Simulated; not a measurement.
# YLuI6: what a guessed cell relaxes into, part 4 of 4

The task: take a trial cell of YLuI6 to zero force and stress.

DFT PBE, scalar-relativistic, plane waves, PAW. Earlier steps stand in the parts before.

### Step 5. A further run, with the input changed

Input file input.yaml:

```yaml
crystal:
  lattice:
    - [6.4783604357, 0.0, 0.0]
    - [0.0, 6.4783604357, 0.0]
    - [0.0, 0.0, 6.4783604357]
  atoms:
    - { symbol: "Y", position: [0.0, 0.0, 0.0] }
    - { symbol: Lu, position: [0.5, 0.5, 0.5] }
    - { symbol: I, position: [0.0, 0.5, 0.7497301606] }
    - { symbol: I, position: [0.5, 0.2502698394, 0.0] }
    - { symbol: I, position: [0.7497301606, 0.0, 0.5] }
    - { symbol: I, position: [0.0, 0.5, 0.2502698394] }
    - { symbol: I, position: [0.5, 0.7497301606, 0.0] }
    - { symbol: I, position: [0.2502698394, 0.0, 0.5] }
basis:
  ecutwfc: 420
kpoints:
  mp_grid: { grid: [6, 6, 6] }
hamiltonian:
  xc: pbe96
scf:
  occupations: { method: gaussian, width: 0.1 }
  max_iter: 100
output:
  forces: true
  eigenvalues: true
  stress: true
```

Command:

```sh
$ dft run input.yaml --threads 1 --pin off --max-ram 2560MiB --backend cpu --events-out ev --progress --plain --runs-dir out
```

Log:

```text
Error: YAML parse error: error: line 20 column 7: hamiltonian.xc: unknown variant `pbe96`, expected one of `lda`, `lda-pw`, `pw92`, `pbe`, `pbesol`, `rpbe`, `revpbe`, `blyp`, `pbe0`, `revpbe0`, `b3lyp`, `b3lyp5`, `hse06`, `wpbeh`, `hiss`, `lc_wpbe`, `cam_b3lyp`, `hf`, `r2scan`, `r2scanh`, `r2scan0`, `r2scan50`
  --> <input>:20:7
   |
18 |   mp_grid: { grid: [6, 6, 6] }
19 | hamiltonian:
20 |   xc: pbe96
   |       ^ hamiltonian.xc: unknown variant `pbe96`, expected one of `lda`, `lda-pw`, `pw92`, `pbe`, `pbesol`, `rpbe`, `revpbe`, `blyp`, `pbe0`, `revpbe0`, `b3lyp`, `b3lyp5`, `hse06`, `wpbeh`, `hiss`, `lc_wpbe`, `cam_b3lyp`, `hf`, `r2scan`, `r2scanh`, `r2scan0`, `r2scan50`
21 | scf:
22 |   occupations: { method: gaussian, width: 0.1 }
   |
```

It took 0.03 s on 1 thread of Intel Xeon 6975P-C (Granite Rapids), shared host; peak memory 0.028 GiB.

### Step 6. What went wrong

The run ended at the input check. Its message: «line 20 column 7: hamiltonian.xc: unknown variant `pbe96`, expected one of `lda`, `lda-pw`, `pw92`, `pbe`, `pbesol`, `rpbe`, `revpbe`, `blyp`, ...»

Look at the input: hamiltonian.xc is pbe96. The method's name matches nothing in the program's list.

What to do: set hamiltonian.xc to pbe. Any name on the list would pass the check; a listed functional of a like name need not be the same functional.

### Step 7. Outcome

What follows sums up all 4 parts. Changes of volume or cell count from the first structure of part 1.

```
                              quantity                                                                      value
symmetry at the end (tolerance 0.05 Å)                                                 space group Pm-3 (No. 200)
                     conventional cell  a = 6.478 Å, b = 6.478 Å, c = 6.478 Å, α = 90.00°, β = 90.00°, γ = 90.00°
                                volume                                                              33.99 Å³/atom
              energy over the elements                                                              -0.49 eV/atom
                       gap on the mesh                                                               none (metal)
```

**Reading.** The space group Pm-3 (No. 200) is kept, and the volume per atom shrinks by 20.7 % from the first guess. It lies below the elements, which doesn't yet make it stable: competing phases were not computed in this session. No finished test with a distortion of lower symmetry is shown, so the end may be a saddle point. The runs treat I, Lu without spin-orbit coupling.
